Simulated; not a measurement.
**RbCu2Br3: a trial structure relaxed**

Where does RbCu2Br3 go from the start given, structure listed in a database for this formula (Cmcm, No. 63)?

Computed with an electronic-structure code (DFT PBE, scalar-relativistic, plane waves, PAW, unless a step's input says otherwise).

**1. The system as given**

Symmetry: Cmcm, No. 63, orthorhombic system. Conventional cell: a = 10.148 Å, b = 12.840 Å, c = 5.202 Å, α = 90.00°, β = 90.00°, γ = 90.00°. Rb (site symmetry m2m) is surrounded by 8 Br at 3.49 to 3.67 Å. Cu (site symmetry 2) is surrounded by 4 Br at 2.42 to 2.58 Å and 2 Cu at 2.60 Å. Br (site symmetry m) is surrounded by 2 Cu at 2.42 Å and 2 Rb at 3.49 Å. Br (site symmetry m2m) has 4 Cu at 2.58 Å and 2 Rb at 3.58 Å as nearest neighbours.

Structure file:

```cif
data_structure
_symmetry_space_group_name_H-M 'Cmcm'
_symmetry_Int_Tables_number 63
_cell_length_a 10.1477
_cell_length_b 12.8400
_cell_length_c 5.2015
_cell_angle_alpha 90.000
_cell_angle_beta 90.000
_cell_angle_gamma 90.000
_cell_volume 677.74
loop_
_atom_site_label
_atom_site_type_symbol
_atom_site_symmetry_multiplicity
_atom_site_Wyckoff_symbol
_atom_site_fract_x
_atom_site_fract_y
_atom_site_fract_z
_atom_site_occupancy
Rb1 Rb 4 c 0.50000 0.20019 0.75000 1
Cu1 Cu 8 e 0.17187 0.00000 0.00000 1
Br1 Br 8 g 0.28923 0.87133 0.75000 1
Br2 Br 4 c 0.50000 0.60789 0.75000 1
```

**2. Quick check of gap, pressure and forces**

Contents of input.yaml:

```yaml
crystal:
  lattice:
    - [5.0738619809, -6.4199811976, 0.0]
    - [5.0738619809, 6.4199811976, 0.0]
    - [0.0, 0.0, 5.20152453]
  atoms:
    - { symbol: Rb, position: [0.29981475, 0.70018525, 0.75] }
    - { symbol: Rb, position: [0.70018525, 0.29981475, 0.25] }
    - { symbol: Cu, position: [0.17187123, 0.17187123, 0.0], spin: 1.0 }
    - { symbol: Cu, position: [0.17187123, 0.17187123, 0.5], spin: 1.0 }
    - { symbol: Cu, position: [0.82812877, 0.82812877, 0.5], spin: 1.0 }
    - { symbol: Cu, position: [0.82812877, 0.82812877, 0.0], spin: 1.0 }
    - { symbol: Br, position: [0.41789506, 0.16055964, 0.75] }
    - { symbol: Br, position: [0.89210753, 0.10789247, 0.75] }
    - { symbol: Br, position: [0.58210494, 0.83944036, 0.25] }
    - { symbol: Br, position: [0.83944036, 0.58210494, 0.75] }
    - { symbol: Br, position: [0.10789247, 0.89210753, 0.25] }
    - { symbol: Br, position: [0.16055964, 0.41789506, 0.25] }
basis:
  ecutwfc: 420
kpoints:
  mp_grid: { grid: [2, 2, 4] }
hamiltonian:
  xc: pbe
scf:
  occupations: { method: gaussian, width: 0.1 }
  lower_state_search: "off"
output:
  forces: true
  stress: true
  eigenvalues: true
  populations: true
magnetization:
  spin_polarized: true
```

Launch:

```bash
dft run input.yaml --threads 1 --pin off --max-ram 2560MiB --backend cpu --events-out ev --progress --plain --runs-dir out
```

Log, shortened:

```text
Warning: RAYON_NUM_THREADS=1 ignored (pool sized by the plan → 1); use --threads N
[...]
Pseudopotentials: kind: paw
Pseudopotential: Rb, paw, valence charge 9, recommended cutoff 420 eV (normal), Rb.paw
Pseudopotential: Cu, paw, valence charge 19, recommended cutoff 420 eV (normal), Cu.paw
Pseudopotential: Br, paw, valence charge 7, recommended cutoff 420 eV (normal), Br.paw
Functional definition: PBE
[...]
Crystal: 12 atoms, lattice volume = 338.870 Å³
Basis set: ecut = 420 eV, 6621 PW (Γ), exchange–correlation on 120×120×72 points (8 copies of the dense FFT grid, shifted against one another)
Bands: 84, of which v1, the nominal top of the filled ones, is band 68 counted from 1 (67 counted from 0)
Symmetry: 8 space group operations
Space group: Cmcm (ITA 63), of the structure as read, at distance tolerance 7.0e-5 Å
[...]
WARN: the starting moments were not kept: the SCF closed with an absolute magnetisation of 2.4e-5 μB, where they sum to 4 μB in size (4 sites). That is at most 0.1 of that sum. Measured as dr2_m measures the in/out step, that magnetisation stands 5.1e-11 eV from none, at or under the [...]
  atom   6  Cu    -0.02014008    -0.00000000    -0.00000000
  atom   7  Br     0.07497689    -0.08251440     0.00000000
  atom   8  Br     0.00000000     0.06909499     0.00000000
[...]
--- Stress (GPa, compression-positive) ---
        1.279305       0.000000       0.000000
        0.000000       1.321117       0.000000
        0.000000       0.000000       1.352661
  P = ⅓ Tr σ = 1.3177 GPa (13.177 kbar)
--- Band table (eV; the first three rows and the last of 18) ---
[...]
--- Löwdin populations: 12 sites ---
  site symbol       q [e]    m [muB]
     0     Rb      8.2852     0.0000
     1     Rb      8.2852     0.0000
     2     Cu     18.5024     0.0000
     3     Cu     18.5024     0.0000
     4     Cu     18.5024     0.0000
     5     Cu     18.5024     0.0000
     6     Br      7.4644    -0.0000
     7     Br      7.4174    -0.0000
     8     Br      7.4644    -0.0000
     9     Br      7.4644    -0.0000
    10     Br      7.4174    -0.0000
    11     Br      7.4644    -0.0000
  spilling = 0.005350 (of n_electrons = 136.000000)
```

Run time: 78 s. Hardware: 1 thread of Arm Neoverse V1, shared host; peak memory 0.85 GiB.

Site by site:

| atom | Löwdin electrons |
| --- | --- |
| Rb1 | 8.29 |
| Rb2 | 8.29 |
| Cu3 | 18.50 |
| Cu4 | 18.50 |
| Cu5 | 18.50 |
| Cu6 | 18.50 |
| Br7 | 7.46 |
| Br8 | 7.42 |
| Br9 | 7.46 |
| Br10 | 7.46 |
| Br11 | 7.42 |
| Br12 | 7.46 |

The Löwdin counts miss 0.73 of the 136 electrons, which the atomic orbitals do not span, so they are no charges.

From the probe: pressure 1.3 GPa, largest force 0.11 eV/Å, gap on this mesh 1.71 eV. The gap decides the next run's mesh: 4×4×6 points and a smearing of 0.02 eV.

[end of part 1 of 4]
